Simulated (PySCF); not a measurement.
# Bromocyclopentane (C5H9Br): NMR shifts at several levels of theory

Aim: compute the NMR shifts of Bromocyclopentane (C5H9Br) (`BrC1CCCC1`) at several levels, and see how far they spread and what each costs.

The runs use PySCF 2.14.0, with density-fitted response routines of our own; the level of theory stands in each step. All values are computed, except where a source is named. Atoms are numbered from 0 throughout.

**The experiment to reproduce.**

From Pretsch, Buehlmann, Badertscher, Structure Determination of Organic Compounds, 4th ed. (2009), for a solution: ¹³C shift of C1 against TMS 53.5 ppm; ¹³C shift of C2, C5 against TMS 37.9 ppm; ¹³C shift of C3, C4 against TMS 23.3 ppm.

The results are compared with them further down.

## (1) Starting geometry

15 atoms, charge 0, multiplicity 1; geometry from: MMFF94s.

Bonds of the start (Å): Br0–C1 1.95, C1–C2 1.52, C2–C3 1.53, C3–C4 1.53, C4–C5 1.53, C5–C1 1.52, C1–H6 1.09, C2–H7 1.09, C2–H8 1.10, C3–H9 1.10, C3–H10 1.09, C4–H11 1.10, C4–H12 1.09, C5–H13 1.10, C5–H14 1.09.

## (2) Optimising the geometry at PBE0-D3(BJ)/def2-SVP

What the job is given:

```
{"job": {"xc": "PBE0", "basis": "def2-SVP", "d3": "d3bj", "grid": 1, "kind": "geom"}, "charge": 0, "multiplicity": 1}
Br     1.346155     1.962181     1.090970
C      0.783414     0.889708    -0.439099
C      1.126301    -0.573578    -0.222786
C     -0.023803    -1.133377     0.611695
C     -1.211345    -0.196313     0.391642
C     -0.729625     0.890892    -0.566691
H      1.284857     1.320781    -1.309534
H      2.096749    -0.739991     0.255389
H      1.143918    -1.088663    -1.191452
H      0.245151    -1.151129     1.674172
H     -0.260208    -2.161935     0.320166
H     -1.521566     0.242948     1.346798
H     -2.076831    -0.728479    -0.016457
H     -1.007201     0.608736    -1.590057
H     -1.195968     1.858219    -0.354756
```

Started as:

```sh
$ OMP_NUM_THREADS=1 python probes_run.py task.json out
```

One launch serves the whole session: the jobs run in the order shown.

Standard output:

```text
step   0  E = -2769.13973826  max force = 0.006328
step   1  E = -2769.14144146  max force = 0.003136
step   2  E = -2769.14152511  max force = 0.000757
step   3  E = -2769.14154027  max force = 0.000400
step   4  E = -2769.14155687  max force = 0.000311
step   5  E = -2769.14155965  max force = 0.000213
optimisation converged
```

Run time: 61 s. Hardware: 1 thread of Arm Neoverse V1, shared host; peak memory 0.59 GiB.

The steps of the relaxation:

| step | energy from step 0 (eV) | largest force component (eV/Å) |
| --- | --- | --- |
| 0 | 0.0000 | 0.3254 |
| 1 | -0.0463 | 0.1613 |
| 2 | -0.0486 | 0.0389 |
| 3 | -0.0490 | 0.0206 |
| 4 | -0.0495 | 0.0160 |
| 5 | -0.0496 | 0.0110 |

Distances of close pairs at the start and the end, largest changes first:

| bond | before (Å) | after (Å) | change (Å) |
| --- | --- | --- | --- |
| Br0–C1 | 1.951 | 1.972 | +0.020 |
| C3–C4 | 1.529 | 1.548 | +0.019 |
| C2–C3 | 1.527 | 1.536 | +0.009 |
| C4–C5 | 1.527 | 1.535 | +0.008 |
| C5–H13 | 1.097 | 1.104 | +0.007 |
| C2–H8 | 1.097 | 1.104 | +0.007 |
| C3–H10 | 1.095 | 1.100 | +0.005 |
| C4–H12 | 1.095 | 1.100 | +0.005 |

The final coordinates are the input of the step that follows.

| at the end point | value |
| --- | --- |
| point group (found at 0.08 Å tolerance) | Cs |
| rotational constants (GHz, main isotopes) | 4.425, 1.510, 1.429 |
| dipole moment (D) | 2.12 |

## (3) Shielding tensors: PBE0/cc-pVTZ

What the job is given:

```
{"job": {"kind": "nmr", "xc": "PBE0", "basis": "cc-pVTZ", "pop": true}, "charge": 0, "multiplicity": 1}
Br     1.254266     1.912114     1.200466
C      0.768963     0.895566    -0.417625
C      1.123240    -0.571805    -0.243491
C     -0.010697    -1.144808     0.619381
C     -1.220606    -0.204822     0.401051
C     -0.740844     0.868354    -0.586574
H      1.310268     1.403112    -1.225461
H      2.127592    -0.730715     0.172750
H      1.110945    -1.026350    -1.250010
H      0.285663    -1.146741     1.678400
H     -0.232569    -2.188022     0.350908
H     -1.516079     0.263983     1.350993
H     -2.105621    -0.735638     0.020907
H     -0.942268     0.555492    -1.626485
H     -1.212603     1.850583    -0.445446
```

Level: GIAO PBE0/cc-pVTZ NMR shielding, non-relativistic, gas phase.

Standard output:

```text
coarse grid: 55480 points
cycle   1  E = -2769.6557532692  dE = -4.919e-01  |g| = 3.718e-01  |ddm| = 7.437e+00
cycle   2  E = -2769.6503428441  dE =  5.410e-03  |g| = 3.962e-01  |ddm| = 1.315e+00
cycle   3  E = -2769.6885400283  dE = -3.820e-02  |g| = 5.769e-02  |ddm| = 6.890e-01
cycle   4  E = -2769.6892252958  dE = -6.853e-04  |g| = 1.373e-02  |ddm| = 8.863e-02
cycle   5  E = -2769.6892547588  dE = -2.946e-05  |g| = 9.442e-03  |ddm| = 2.941e-02
cycle   6  E = -2769.6892754202  dE = -2.066e-05  |g| = 1.284e-03  |ddm| = 1.312e-02
cycle   7  E = -2769.6892758207  dE = -4.004e-07  |g| = 3.494e-04  |ddm| = 2.358e-03
final grid: 117464 points
cycle   8  E = -2769.6893435235  dE = -1.201e-07  |g| = 4.701e-04  |ddm| = 7.923e-03
cycle   9  E = -2769.6893434722  dE =  5.139e-08  |g| = 6.507e-04  |ddm| = 1.686e-03
cycle  10  E = -2769.6893435772  dE = -1.051e-07  |g| = 7.012e-05  |ddm| = 9.425e-04
cycle  11  E = -2769.6893435783  dE = -1.105e-09  |g| = 8.964e-06  |ddm| = 1.023e-04
cycle  12  E = -2769.6893435783  dE = -2.137e-11  |g| = 3.534e-06  |ddm| = 2.320e-05
converged SCF energy = -2769.6893435783

GIAO shielding tensors (ppm)
atom      isotropic    diamagn.    paramagn.     s11        s22        s33       span
  0 Br    2255.103    3121.806    -866.703   1614.343   2142.733   3008.233   1393.889
  1 C      120.518     240.047    -119.529     96.548    123.180    141.828     45.279
  2 C      146.841     242.190     -95.350    126.440    142.388    171.695     45.255
  3 C      164.384     239.978     -75.594    135.799    173.948    183.403     47.604
  4 C      164.322     240.003     -75.681    135.759    173.833    183.373     47.614
  5 C      146.787     242.209     -95.422    126.430    142.378    171.554     45.123
  6 H       26.786      28.330      -1.544     20.620     26.087     33.652     13.032
  7 H       29.249      29.178       0.071     24.726     27.680     35.339     10.613
  8 H       29.476      29.799      -0.323     24.211     27.096     37.122     12.911
  9 H       29.162      29.096       0.066     25.623     26.493     35.369      9.746
 10 H       29.592      29.177       0.414     24.442     27.253     37.080     12.638
 11 H       29.150      29.102       0.047     25.588     26.539     35.322      9.734
 12 H       29.589      29.174       0.415     24.452     27.242     37.072     12.620
 13 H       29.482      29.798      -0.316     24.239     27.079     37.126     12.887
 14 H       29.253      29.183       0.070     24.722     27.677     35.359     10.637
```

It took 63 s on 1 thread of Arm Neoverse V1, shared host; peak memory 1.3 GiB.

The references, computed at this level on geometries of the same kind, shield at (ppm): ¹H TMS 31.29, ¹³C TMS 187.3, ⁷⁹Br HBr 2618. Their shielding less the atom's gives the shift. The references are single molecules in the gas phase. Atoms listed in one row are averaged.

| atoms | environment | σ (ppm) | δ (ppm) | measured |
| --- | --- | --- | --- | --- |
| C1 | sp3 CH bonded to Br | 120.5 | 66.8 | 53.5 |
| C2, C5 | sp3 CH2 in a ring | 146.8 | 40.5 | 37.9 |
| C3, C4 | sp3 CH2 in a ring | 164.4 | 22.9 | 23.3 |
| H6 | hydrogen on an sp3 CH bonded to Br | 26.79 | 4.50 | – |
| H9, H11 | hydrogen on an sp3 CH2 in a ring | 29.16 | 2.14 | – |
| H7, H14 | hydrogen on an sp3 CH2 in a ring | 29.25 | 2.04 | – |
| H8, H13 | hydrogen on an sp3 CH2 in a ring | 29.48 | 1.81 | – |
| H10, H12 | hydrogen on an sp3 CH2 in a ring | 29.59 | 1.70 | – |
| Br0 | bromine bonded to C | 2255 | 363 | – |

Measured data from: solution, not stated per compound (mostly CDCl3 or CCl4); Pretsch, Buehlmann, Badertscher, Structure Determination of Organic Compounds, 4th ed. (2009), against TMS.

Charges from the same density, by scheme (e):

| atoms | Mulliken | IAO | Hirshfeld | ESP fit |
| --- | --- | --- | --- | --- |
| Br0 | -0.16 | -0.12 | -0.06 | -0.15 |
| C1 | -0.09 | -0.12 | 0.00 | -0.16 |
| C2, C5 | -0.17 | -0.27 | -0.08 | -0.07 |
| C3, C4 | -0.19 | -0.27 | -0.07 | -0.04 |

Mayer bond orders: Br0–C1 0.99, C1–C2 0.96, C2–C3 0.95, C3–C4 0.95, C4–C5 0.95, C5–C1 0.96.

Ring of atoms C1, C2, C3, C4, C5: NICS(0) -5.3, NICS(1) -3.8, NICS(1)zz -6.8 ppm (means of both faces).

## (4) Nuclear shieldings: PBE0/aug-cc-pVDZ

Settings changed since step 3:

```diff
@@ -1,2 +1,2 @@
-{"job": {"kind": "nmr", "xc": "PBE0", "basis": "cc-pVTZ", "pop": true}, "charge": 0, "multiplicity": 1}
+{"job": {"kind": "nmr", "xc": "PBE0", "basis": "aug-cc-pVDZ", "pop": true}, "charge": 0, "multiplicity": 1}
 Br     1.254266     1.912114     1.200466
```

With the program's defaults for keys left out, this is: GIAO PBE0/aug-cc-pVDZ NMR shielding, non-relativistic, gas phase.

Standard output:

```text
coarse grid: 55480 points
cycle   1  E = -2769.5450612430  dE = -4.527e-01  |g| = 3.258e-01  |ddm| = 1.172e+01
cycle   2  E = -2769.5388390525  dE =  6.222e-03  |g| = 3.775e-01  |ddm| = 2.599e+00
cycle   3  E = -2769.5759195798  dE = -3.708e-02  |g| = 3.350e-02  |ddm| = 1.219e+00
cycle   4  E = -2769.5761810991  dE = -2.615e-04  |g| = 1.209e-02  |ddm| = 1.501e-01
cycle   5  E = -2769.5762153424  dE = -3.424e-05  |g| = 4.905e-03  |ddm| = 4.708e-02
cycle   6  E = -2769.5762209442  dE = -5.602e-06  |g| = 1.463e-03  |ddm| = 1.887e-02
final grid: 117464 points
cycle   7  E = -2769.5763065303  dE =  6.838e-07  |g| = 2.290e-03  |ddm| = 2.479e-02
cycle   8  E = -2769.5763043202  dE =  2.210e-06  |g| = 3.678e-03  |ddm| = 1.775e-02
cycle   9  E = -2769.5763079221  dE = -3.602e-06  |g| = 1.109e-04  |ddm| = 1.088e-02
cycle  10  E = -2769.5763079255  dE = -3.437e-09  |g| = 1.802e-05  |ddm| = 3.706e-04
cycle  11  E = -2769.5763079256  dE = -6.821e-11  |g| = 4.589e-06  |ddm| = 7.503e-05
converged SCF energy = -2769.5763079256

GIAO shielding tensors (ppm)
atom      isotropic    diamagn.    paramagn.     s11        s22        s33       span
  0 Br    2297.929    3109.400    -811.471   1672.370   2221.296   3000.120   1327.751
  1 C      128.556     241.108    -112.552    105.228    129.506    150.933     45.705
  2 C      155.833     209.977     -54.144    135.635    151.771    180.093     44.457
  3 C      173.211     211.448     -38.237    145.101    182.028    192.505     47.404
  4 C      173.124     211.221     -38.098    145.050    181.882    192.439     47.389
  5 C      155.775     209.968     -54.193    135.607    151.756    179.961     44.355
  6 H       26.809      33.729      -6.920     20.703     26.075     33.650     12.947
  7 H       29.256      29.792      -0.536     24.747     27.752     35.268     10.521
  8 H       29.534      27.301       2.232     24.272     27.137     37.192     12.921
  9 H       29.248      27.681       1.567     25.748     26.571     35.425      9.678
 10 H       29.654      26.530       3.124     24.479     27.401     37.082     12.603
 11 H       29.238      27.728       1.510     25.715     26.620     35.379      9.664
 12 H       29.650      26.562       3.088     24.489     27.390     37.073     12.584
 13 H       29.538      27.272       2.266     24.298     27.118     37.197     12.898
 14 H       29.259      29.814      -0.554     24.744     27.747     35.287     10.543
```

It took 37 s on 1 thread of Arm Neoverse V1, shared host; peak memory 1.1 GiB.

Key values: δ C1 66.6, C2 39.3, C3 21.9, Br0 346, H6 4.59, H9 2.15 ppm (means over like atoms).

## (5) Shielding tensors: PBE0/pcSseg-0

Settings changed since step 4:

```diff
@@ -1,2 +1,2 @@
-{"job": {"kind": "nmr", "xc": "PBE0", "basis": "aug-cc-pVDZ", "pop": true}, "charge": 0, "multiplicity": 1}
+{"job": {"kind": "nmr", "xc": "PBE0", "basis": "pcSseg-0", "pop": true}, "charge": 0, "multiplicity": 1}
 Br     1.254266     1.912114     1.200466
```

With the program's defaults for keys left out, this is: GIAO PBE0/pcSseg-0 NMR shielding, non-relativistic, gas phase.

Standard output:

```text
coarse grid: 55480 points
cycle   1  E = -2766.2519853416  dE = -1.192e+00  |g| = 2.883e-01  |ddm| = 3.798e+00
cycle   2  E = -2766.2513946480  dE =  5.907e-04  |g| = 2.822e-01  |ddm| = 9.067e-01
cycle   3  E = -2766.2715761296  dE = -2.018e-02  |g| = 4.602e-02  |ddm| = 4.237e-01
cycle   4  E = -2766.2719860765  dE = -4.099e-04  |g| = 1.966e-02  |ddm| = 7.197e-02
cycle   5  E = -2766.2720845911  dE = -9.851e-05  |g| = 2.725e-03  |ddm| = 3.185e-02
cycle   6  E = -2766.2720866602  dE = -2.069e-06  |g| = 1.039e-03  |ddm| = 8.293e-03
final grid: 117464 points
cycle   7  E = -2766.2721517976  dE = -5.891e-08  |g| = 9.953e-04  |ddm| = 4.351e-03
cycle   8  E = -2766.2721517041  dE =  9.342e-08  |g| = 1.156e-03  |ddm| = 4.060e-03
cycle   9  E = -2766.2721520680  dE = -3.639e-07  |g| = 1.489e-04  |ddm| = 2.124e-03
cycle  10  E = -2766.2721520737  dE = -5.681e-09  |g| = 1.402e-05  |ddm| = 2.413e-04
cycle  11  E = -2766.2721520738  dE = -5.684e-11  |g| = 1.083e-06  |ddm| = 2.033e-05
converged SCF energy = -2766.2721520738

GIAO shielding tensors (ppm)
atom      isotropic    diamagn.    paramagn.     s11        s22        s33       span
  0 Br    2166.812    3114.896    -948.085   1423.187   2068.163   3009.086   1585.898
  1 C      130.386     245.612    -115.225    105.825    136.619    148.716     42.891
  2 C      152.728     242.388     -89.660    129.419    148.511    180.254     50.835
  3 C      170.158     239.365     -69.207    138.892    181.150    190.431     51.539
  4 C      170.099     239.423     -69.324    138.850    181.039    190.407     51.557
  5 C      152.670     242.408     -89.739    129.423    148.488    180.098     50.675
  6 H       29.150      31.805      -2.654     23.002     28.324     36.126     13.123
  7 H       31.142      29.844       1.298     26.000     29.201     38.225     12.226
  8 H       31.067      29.264       1.803     25.559     28.390     39.250     13.691
  9 H       30.839      27.753       3.085     26.864     27.891     37.761     10.897
 10 H       31.417      28.700       2.717     25.773     28.826     39.653     13.880
 11 H       30.826      27.751       3.075     26.837     27.929     37.713     10.876
 12 H       31.416      28.714       2.702     25.783     28.817     39.649     13.866
 13 H       31.069      29.264       1.805     25.586     28.377     39.246     13.660
 14 H       31.145      29.868       1.277     26.003     29.191     38.242     12.239
```

Wall time 8.9 s (1 thread of Arm Neoverse V1, shared host); peak memory 0.56 GiB.

In short: δ C1 63.1, C2 40.8, C3 23.4, Br0 392, H6 3.68, H9 2.00 ppm (means over like atoms).

## (6) Side by side: NMR shifts

Shifts (ppm) of some atoms, chosen among heavy atoms and hydrogens apart, means over like atoms, with basis size and wall time:

| run | C1 | C2 | C3 | H6 | H7 | H10 | Br0 | functions | time |
| --- | --- | --- | --- | --- | --- | --- | --- | --- | --- |
| PBE0/cc-pVTZ | 66.8 | 40.5 | 22.9 | 4.50 | 2.04 | 1.70 | 363 | 319 | 63 s |
| PBE0/aug-cc-pVDZ | 66.6 | 39.3 | 21.9 | 4.59 | 2.14 | 1.74 | 346 | 232 | 37 s |
| PBE0/pcSseg-0 | 63.1 | 40.8 | 23.4 | 3.68 | 1.69 | 1.42 | 392 | 88 | 8.9 s |
| measured | 53.5 | 37.9 | 23.3 | – | – | – | – | – | – |

Measured: solution, not stated per compound (mostly CDCl3 or CCl4); Pretsch, Buehlmann, Badertscher, Structure Determination of Organic Compounds, 4th ed. (2009).

## (7) What came out

| quantity | value |
| --- | --- |
| point group | Cs |
| rotational constants (main isotopes) | 4.43, 1.51, 1.43 GHz |
| ¹³C shifts against TMS (PBE0/cc-pVTZ, means over atoms taken as alike) | 66.8, 40.5, 22.9 ppm |
| ¹H shifts against TMS (PBE0/cc-pVTZ, means over atoms taken as alike) | 4.50, 2.14, 2.04, 1.81, 1.70 ppm |
| ⁷⁹Br shifts against HBr (PBE0/cc-pVTZ) | 363 ppm |
| measured, and computed on the same scale | C1 δ 53.5, 66.8; C2 δ 37.9, 40.5; C3 δ 23.3, 22.9 ppm |
| range of the shift of Br0 | 346 to 392 ppm |

Single values in the summary come from the first run of each kind that ended normally (PBE0/cc-pVTZ), which need not be the best level. C1 stands next to heavy halogen, whose spin-orbit shielding this run leaves out, so the computed shift lies too far downfield, most of all for carbon beside Br or I. At PBE0/cc-pVTZ: Shielding is most anisotropic at Br0 (span 1394 ppm, paramagnetic term -867 ppm). Against the measured ¹³C shifts the unscaled results are off by 5.4 ppm on average (signed mean +5.2, 3 signals). Vibration, temperature and solvent are missing from the calculation, and it holds one conformer, so part of the miss against the measured shifts is not the functional's. Beside Br or I the missing spin-orbit coupling can be the larger part. In ppm, Br0 moves most: its shift spreads over 46 ppm, from 346 (PBE0/aug-cc-pVDZ) to 392 (PBE0/pcSseg-0). For the 3 measured ¹³C shifts, PBE0/pcSseg-0 misses least (4.2 ppm, 8.9 s) and PBE0/cc-pVTZ most (5.4 ppm, 63 s). Spin-orbit coupling is left out, which matters for shieldings and couplings at and beside the heavy atoms. One molecule ranks no method: errors cancel, and vibration and temperature are missing from all runs.
